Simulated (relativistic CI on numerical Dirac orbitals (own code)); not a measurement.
# Pm XXXVII (Pm³⁶⁺): levels and lines

What are the lowest levels and the strongest lines of Pm³⁶⁺? One CI run answers it; runs with one setting changed show what the result hangs on.

Method: Dirac-Coulomb-Breit CI, KLI orbitals optimised for each configuration, model QED (radiative potential, 1s self-energy scaled to tabulated hydrogen-like ionisation energies). Code: relativistic CI on numerical Dirac orbitals (own code) version 2.

**1. The atom as given**

- ion: Pm³⁶⁺ (Pm XXXVII)
- nuclear charge: 61
- electrons: 25
- isotope: A = 145
- first configuration typed: [Ar] 3d7

The outer shells:

first configuration typed
```
[Ar] core
3d [↑↓][↑↓][↑ ][↑ ][↑ ]
```

**2. Base run**

Settings of the run:

```ini
atom Pm  Z=61  charge=36  electrons=25
nucleus A=145  rms_radius_fm=4.9620
hamiltonian dirac-coulomb  breit=on  qed=on  c_scale=1
orbitals kli  potential=per-configuration
slater_scale 1
correlation none
mixing on
configurations
  [Ar] 3d7
  [Ne] 3s2 3p5 3d8
  [Ne] 3s2 3p4 3d9
  [Ne] 3s 3p6 3d8
  [Ne] 3p6 3d9
  [Ne] 3s 3p5 3d9
  [Ar] 3d6 4s
  [Ar] 3d6 4p
  [Ar] 3d6 4d
  [Ne] 3s2 3p4 3d8 4s
  [Ne] 3s2 3p4 3d8 4p
  [Ne] 3s2 3p5 3d7 4s
  [Ar] 3d6 4f
  [Ne] 3s2 3p5 3d7 4p
  [Ar] 3d5 4s2
  [Ne] 3s 3p6 3d7 4s
end
```

Results of the run (chosen fields of its result record, rounded):

```text
status: converged
levels [i, E_cm, J2, conf, term, w_term, jj, w_jj, g, tau_s]:
  - [0, 0, 9, "3s2 3p6 3d7", "4F", 0.68, "3d5/2^3", 0.9551, 1.249, "-"]
  - [1, 76730.056, 3, "3s2 3p6 3d7", "2P", 0.4917, "3d5/2^3", 0.9723, 1.208, "-"]
  - [2, 108875.84, 5, "3s2 3p6 3d7", "2D", 0.4759, "3d5/2^3", 0.8953, 1.226, 0.05203]
  - [3, 192827.21, 7, "3s2 3p6 3d7", "4F", 0.8969, "3d3/2^3 3d5/2^4", 0.9749, 1.198, 5.117e-06]
  - [4, 245656.92, 9, "3s2 3p6 3d7", "2G", 0.3849, "3d3/2^3 3d5/2^4", 0.9409, 1.1, 7.123e-06]
  - [5, 251679.04, 3, "3s2 3p6 3d7", "4F", 0.391, "3d3/2^3 3d5/2^4", 0.9694, 0.9645, 6.941e-06]
  - [6, 263277.34, 5, "3s2 3p6 3d7", "4P", 0.609, "3d3/2^3 3d5/2^4", 0.9193, 1.386, 1.115e-05]
  - [7, 277624.06, 1, "3s2 3p6 3d7", "4P", 0.5301, "3d3/2^3 3d5/2^4", 0.9938, 1.723, 7.136e-06]
  - [8, 297978.07, 11, "3s2 3p6 3d7", "2H", 0.9999, "3d3/2^3 3d5/2^4", 0.9999, 1.084, 8.434e-05]
  - [9, 326874.12, 7, "3s2 3p6 3d7", "2G", 0.5913, "3d3/2^3 3d5/2^4", 0.9116, 0.9891, 2.568e-05]
  - [10, 371693.66, 5, "3s2 3p6 3d7", "2F", 0.7201, "3d3/2^3 3d5/2^4", 0.9257, 0.9552, 1.579e-05]
  - [11, 440239.22, 5, "3s2 3p6 3d7", "4F", 0.5011, "3d3/2^2 3d5/2^5", 0.9376, 1.128, 2.2e-06]
  - [12, 447490.74, 3, "3s2 3p6 3d7", "4F", 0.3526, "3d3/2^2 3d5/2^5", 0.6628, 0.9514, 3.698e-06]
  - [13, 481487.12, 3, "3s2 3p6 3d7", "2D", 0.6042, "3d3/2^3 3d5/2^4", 0.6702, 1.038, 5.578e-06]
  - [14, 492841.15, 1, "3s2 3p6 3d7", "2P", 0.5295, "3d3/2^2 3d5/2^5", 0.9939, 1.6, 3.858e-06]
  - [15, 495866.28, 9, "3s2 3p6 3d7", "2H", 0.6331, "3d3/2^2 3d5/2^5", 0.9838, 0.9842, 4.382e-06]
  - [16, 524331.4, 7, "3s2 3p6 3d7", "2F", 0.619, "3d3/2^2 3d5/2^5", 0.8872, 1.062, 4.276e-06]
  - [17, 670334.5, 5, "3s2 3p6 3d7", "2D", 0.7629, "3d3/2^2 3d5/2^5", 0.9513, 1.158, 2.604e-06]
  - [18, 718311.72, 3, "3s2 3p6 3d7", "2D", 0.6012, "3d3/2 3d5/2^6", 0.9325, 0.869, 1.432e-06]
  - [19, 2292970.1, 11, "3s2 3p5 3d8", "4G*", 0.9551, "3p3/2^3 3d5/2^4", 0.9384, 1.258, 1.466e-11]
  - [20, 2369475.1, 5, "3s2 3p5 3d8", "2D*", 0.5881, "3p3/2^3 3d5/2^4", 0.964, 1.165, 4.213e-12]
  - [21, 2373591.7, 7, "3s2 3p5 3d8", "2F*", 0.603, "3p3/2^3 3d5/2^4", 0.9413, 1.21, 7.334e-12]
  - [22, 2423981.5, 9, "3s2 3p5 3d8", "4F*", 0.6178, "3p3/2^3 3d5/2^4", 0.9341, 1.238, 1.559e-12]
  - [23, 2487319.2, 1, "3s2 3p5 3d8", "2S*", 0.448, "3p3/2^3 3d5/2^4", 0.8997, 1.531, 1.375e-12]
  - [24, 2550329.4, 9, "3s2 3p5 3d8", "4G*", 0.6627, "3p3/2^3 3d3/2^3 3d5/2^5", 0.9265, 1.141, 4.408e-12]
  - [25, 2554292.3, 3, "3s2 3p5 3d8", "2P*", 0.3348, "3p3/2^3 3d5/2^4", 0.7611, 1.161, 3.036e-12]
  - [26, 2559911.3, 7, "3s2 3p5 3d8", "4D*", 0.5466, "3p3/2^3 3d5/2^4", 0.7634, 1.303, 8.202e-13]
  - [27, 2576918.9, 5, "3s2 3p5 3d8", "2D*", 0.3972, "3p3/2^3 3d5/2^4", 0.7356, 1.257, 1.664e-12]
  - [28, 2588491.6, 7, "3s2 3p5 3d8", "4D*", 0.4364, "3p3/2^3 3d3/2^3 3d5/2^5", 0.9614, 1.26, 2.839e-12]
  - [29, 2615332.8, 3, "3s2 3p5 3d8", "2P*", 0.3552, "3p3/2^3 3d5/2^4", 0.7219, 1.341, 1.002e-12]
  - [30, 2651816.3, 5, "3s2 3p5 3d8", "4P*", 0.4016, "3p3/2^3 3d3/2^3 3d5/2^5", 0.945, 1.187, 2.262e-12]
  - [31, 2667192.4, 5, "3s2 3p5 3d8", "4D*", 0.3364, "3p3/2^3 3d3/2^3 3d5/2^5", 0.832, 1.164, 1.68e-12]
  - [32, 2675571.9, 3, "3s2 3p5 3d8", "2D*", 0.4975, "3p3/2^3 3d3/2^3 3d5/2^5", 0.727, 0.8968, 1.355e-12]
  - [33, 2680910.5, 1, "3s2 3p5 3d8", "2P*", 0.3332, "3p3/2^3 3d3/2^3 3d5/2^5", 0.9302, 1.022, 1.231e-12]
  - [34, 2703306, 11, "3s2 3p5 3d8", "2H*", 0.9549, "3p3/2^3 3d3/2^3 3d5/2^5", 0.9382, 1.092, 3.146e-12]
  - [35, 2707863.7, 7, "3s2 3p5 3d8", "2G*", 0.6265, "3p3/2^3 3d3/2^3 3d5/2^5", 0.9003, 0.9839, 1.639e-12]
  - [36, 2737142.1, 5, "3s2 3p5 3d8", "4D*", 0.5334, "3p3/2^3 3d3/2^3 3d5/2^5", 0.7035, 1.198, 9.95e-13]
  - [37, 2785472.6, 3, "3s2 3p5 3d8", "4S*", 0.3694, "3p3/2^3 3d3/2^3 3d5/2^5", 0.8203, 1.492, 8.54e-13]
  - [38, 2790575.1, 9, "3s2 3p5 3d8", "2G*", 0.5025, "3p3/2^3 3d3/2^3 3d5/2^5", 0.9437, 1.109, 9.895e-13]
  - [39, 2797904.4, 7, "3s2 3p5 3d8", "2F*", 0.5264, "3p3/2^3 3d3/2^3 3d5/2^5", 0.5712, 1.136, 8.045e-13]
  - [40, 2832278.4, 1, "3s2 3p5 3d8", "4D*", 0.5265, "3p3/2^3 3d3/2^3 3d5/2^5", 0.6532, 0.4873, 1.634e-12]
  - [41, 2875485.2, 3, "3s2 3p5 3d8", "2D*", 0.4072, "3p3/2^3 3d3/2^3 3d5/2^5", 0.6113, 1.175, 9.769e-13]
  - [42, 2879440.3, 5, "3s2 3p5 3d8", "2F*", 0.7326, "3p3/2^3 3d3/2^3 3d5/2^5", 0.9596, 0.9548, 1.171e-12]
  - [43, 2899981.3, 3, "3s2 3p5 3d8", "4F*", 0.2803, "3p3/2^3 3d3/2^2 3d5/2^6", 0.6139, 0.9792, 1.024e-12]
  - [44, 2949755.2, 7, "3s2 3p5 3d8", "2G*", 0.414, "3p3/2^3 3d3/2^2 3d5/2^6", 0.6603, 0.9861, 1.07e-12]
  - "... 155 more rows left out ..."
lines, the strongest and those to the lowest levels [upper, lower, type, S_au, A_per_s, branching]:
  - [3, 0, "M1", 7.881, 1.905e+05, 0.9748]
  - [3, 2, "M1", 2.471, 4929, 0.02522]
  - [4, 0, "M1", 3.496, 1.398e+05, 0.9959]
  - [5, 1, "M1", 2.051, 7.407e+04, 0.5141]
  - [5, 2, "M1", 3.565, 7e+04, 0.4859]
  - [6, 1, "M1", 1.68, 4.903e+04, 0.5469]
  - [6, 2, "M1", 2.134, 3.531e+04, 0.3939]
  - [7, 1, "M1", 1.28, 1.399e+05, 0.9985]
  - [8, 0, "M1", 0.1893, 1.126e+04, 0.9494]
  - [9, 0, "M1", 0.1331, 1.567e+04, 0.4024]
  - [9, 2, "M1", 0.3939, 1.376e+04, 0.3533]
  - [10, 1, "M1", 0.07822, 9024, 0.1424]
  - [10, 2, "M1", 0.6017, 4.911e+04, 0.7752]
  - [12, 1, "M1", 0.05157, 1.772e+04, 0.06555]
  - [12, 2, "M1", 0.08003, 2.095e+04, 0.0775]
  - [13, 1, "M1", 0.04664, 2.085e+04, 0.1163]
  - [13, 2, "M1", 0.1576, 5.498e+04, 0.3067]
  - [50, 8, "E1", 0.2914, 2.058e+12, 0.7439]
  - [60, 15, "E1", 0.1959, 1.878e+12, 0.6787]
  - [92, 34, "E1", 0.2779, 1.924e+12, 0.6367]
  - [107, 60, "E1", 0.2453, 2.788e+12, 0.5608]
  - [123, 0, "E2", 0.002017, 7.957e+08, 0.2326]
  - [123, 2, "E2", 0.000227, 8.371e+07, 0.02447]
  - [124, 0, "E2", 0.004949, 2.481e+09, 0.3006]
  - [124, 1, "E2", 0.0009881, 4.725e+08, 0.05724]
  - [124, 2, "E2", 0.00237, 1.111e+09, 0.1346]
  - [125, 0, "E2", 0.001781, 1.208e+09, 0.2046]
  - [125, 2, "E2", 0.0002738, 1.737e+08, 0.02943]
n_levels_all: 2750
total_energy [Ha]: -9142.6080274
configurations [conf, odd, states, E_av_cm, breit_Ha, qed_Ha, corr_Ha]:
  - ["3s2 3p6 3d7", 0, 120, 339884, 8.311, 5.848, "-"]
  - ["3s2 3p5 3d8", 1, 270, 3.00897e+06, 8.247, 5.841, "-"]
  - ["3s2 3p4 3d9", 0, 150, 5.72893e+06, 8.185, 5.835, "-"]
  - ["3s 3p6 3d8", 0, 90, 5.05867e+06, 8.271, 5.772, "-"]
  - ["3p6 3d9", 0, 10, 9.84615e+06, 8.235, 5.697, "-"]
  - ["3s 3p5 3d9", 1, 120, 7.71694e+06, 8.208, 5.766, "-"]
  - ["3s2 3p6 3d6 4s", 0, 420, 8.56877e+06, 8.291, 5.877, "-"]
  - ["3s2 3p6 3d6 4p", 1, 1260, 9.32771e+06, 8.298, 5.854, "-"]
  - ["3s2 3p6 3d6 4d", 0, 2100, 1.03124e+07, 8.274, 5.851, "-"]
  - ["3s2 3p4 3d8 4s", 0, 1350, 1.38395e+07, 8.16, 5.863, "-"]
  - ["3s2 3p4 3d8 4p", 1, 4050, 1.46017e+07, 8.167, 5.839, "-"]
  - ["3s2 3p5 3d7 4s", 1, 1440, 1.11784e+07, 8.224, 5.87, "-"]
  - ["3s2 3p6 3d6 4f", 1, 2940, 1.11994e+07, 8.261, 5.851, "-"]
  - ["3s2 3p5 3d7 4p", 0, 4320, 1.1939e+07, 8.231, 5.846, "-"]
  - "... 2 more rows left out ..."
radial 3s2 3p6 3d7 [Ha, bohr]: {"<r^-3>(3d)": 308.33, "<r^1>(3d)": 0.22178, "<r^2>(3d)": 0.057232, "<r^4>(3d)": 0.0055906, "F2(3d,3d)": 2.0883, "F4(3d,3d)": 1.3458, "zeta(3d)": 0.39158}
radial 3s2 3p5 3d8 [Ha, bohr]: {"<r^-3>(3p)": 1927.5, "<r^1>(3p)": 0.24672, "<r^2>(3p)": 0.070412, "<r^4>(3p)": 0.0076441, "zeta(3p)": 3.0071, "<r^-3>(3d)": 307.19, "<r^1>(3d)": 0.22215, "<r^2>(3d)": 0.057431, "<r^4>(3d)": 0.0056314, "F2(3d,3d)": 2.0843, "F4(3d,3d)": 1.3431, "F2(3p,3d)": 1.8305, "G1(3p,3d)": 1.9853, "G3(3p,3d)": 1.3144, "zeta(3d)": 0.38754}
ionisation_energy [eV]: 2549.31
```

It took 1.4 s on 1 thread, shared host.

The lowest levels, by name:

```
                           level  energy (cm⁻¹)  LS purity (%)  jj purity (%)  radiative lifetime (s)
             3d7 [3d5/2^3] J=9/2            0.0             68             96                       -
             3d7 [3d5/2^3] J=3/2          76730             49             97                       -
             3d7 [3d5/2^3] J=5/2         108876             48             90                   0.052
                       3d7 4F7/2         192827             90             97                 5.1e-06
     3d7 [3d3/2^3 3d5/2^4] J=9/2         245657             38             94                 7.1e-06
     3d7 [3d3/2^3 3d5/2^4] J=3/2         251679             39             97                 6.9e-06
     3d7 [3d3/2^3 3d5/2^4] J=5/2         263277             61             92                 1.1e-05
     3d7 [3d3/2^3 3d5/2^4] J=1/2         277624             53             99                 7.1e-06
                      3d7 2H11/2         297978            100            100                 8.4e-05
3d7 [3d3/2^3 3d5/2^4] J=7/2 (ii)         326874             59             91                 2.6e-05
3d7 [3d3/2^3 3d5/2^4] J=5/2 (ii)         371694             72             93                 1.6e-05
     3d7 [3d3/2^2 3d5/2^5] J=5/2         440239             50             94                 2.2e-06
     3d7 [3d3/2^2 3d5/2^5] J=3/2         447491             35             66                 3.7e-06
                       3d7 2D3/2         481487             60             67                 5.6e-06
```

Where the configurations lie:

```
configuration  levels among the lowest 60  parity  lowest (eV)  highest (eV)
          3d7                          19    even         0.00         89.06
      3p5 3d8                          41     odd       284.29        474.31
```

The strongest allowed lines among the lowest 200 of 2750 levels, ranked by gA:

```
                                              upper                                                lower  wavelength (nm)   A (1/s)
                                3p5 3d8 2G°9/2 (ii)                                           3d7 2H11/2            3.061  2.06e+12
              3p4 3d9 [3p1/2 3p3/2^3 3d5/2^5] J=9/2                                      3p5 3d8 2H°11/2            3.082  1.92e+12
                    3p4 3d9 [3p3/2^4 3d5/2^5] J=5/2  3p5 3d8 [3p1/2 3p3/2^4 3d3/2^3 3d5/2^5] J=7/2° (ii)            3.098  2.79e+12
3p5 3d8 [3p1/2 3p3/2^4 3d3/2^3 3d5/2^5] J=7/2° (ii)                          3d7 [3d3/2^2 3d5/2^5] J=9/2            2.978  1.88e+12
       3s 3p5 3d9 [3s 3p1/2 3p3/2^4 3d5/2^5] J=7/2°                                     3s 3p6 3d8 2G9/2            3.070  1.34e+12
         3d6 4p [3d3/2^3 3d5/2^3 4p1/2] J=7/2° (ii)                                  3d7 [3d5/2^3] J=9/2            1.128  1.33e+12
       3s 3p5 3d9 [3s 3p1/2 3p3/2^4 3d5/2^5] J=7/2°                3p4 3d9 [3p1/2 3p3/2^3 3d5/2^5] J=9/2            4.090  1.24e+12
                            3p4 3d9 2F7/2 + 2G (ii)                                  3p5 3d8 2G°9/2 (ii)            3.940  1.23e+12
              3p4 3d9 [3p1/2 3p3/2^3 3d5/2^5] J=5/2        3p5 3d8 [3p3/2^3 3d3/2^3 3d5/2^5] J=7/2° (ii)            3.059  1.56e+12
3p5 3d8 [3p1/2 3p3/2^4 3d3/2^3 3d5/2^5] J=5/2° (ii)                          3d7 [3d3/2^2 3d5/2^5] J=7/2            3.029   1.5e+12
```

[end of part 1 of 2]
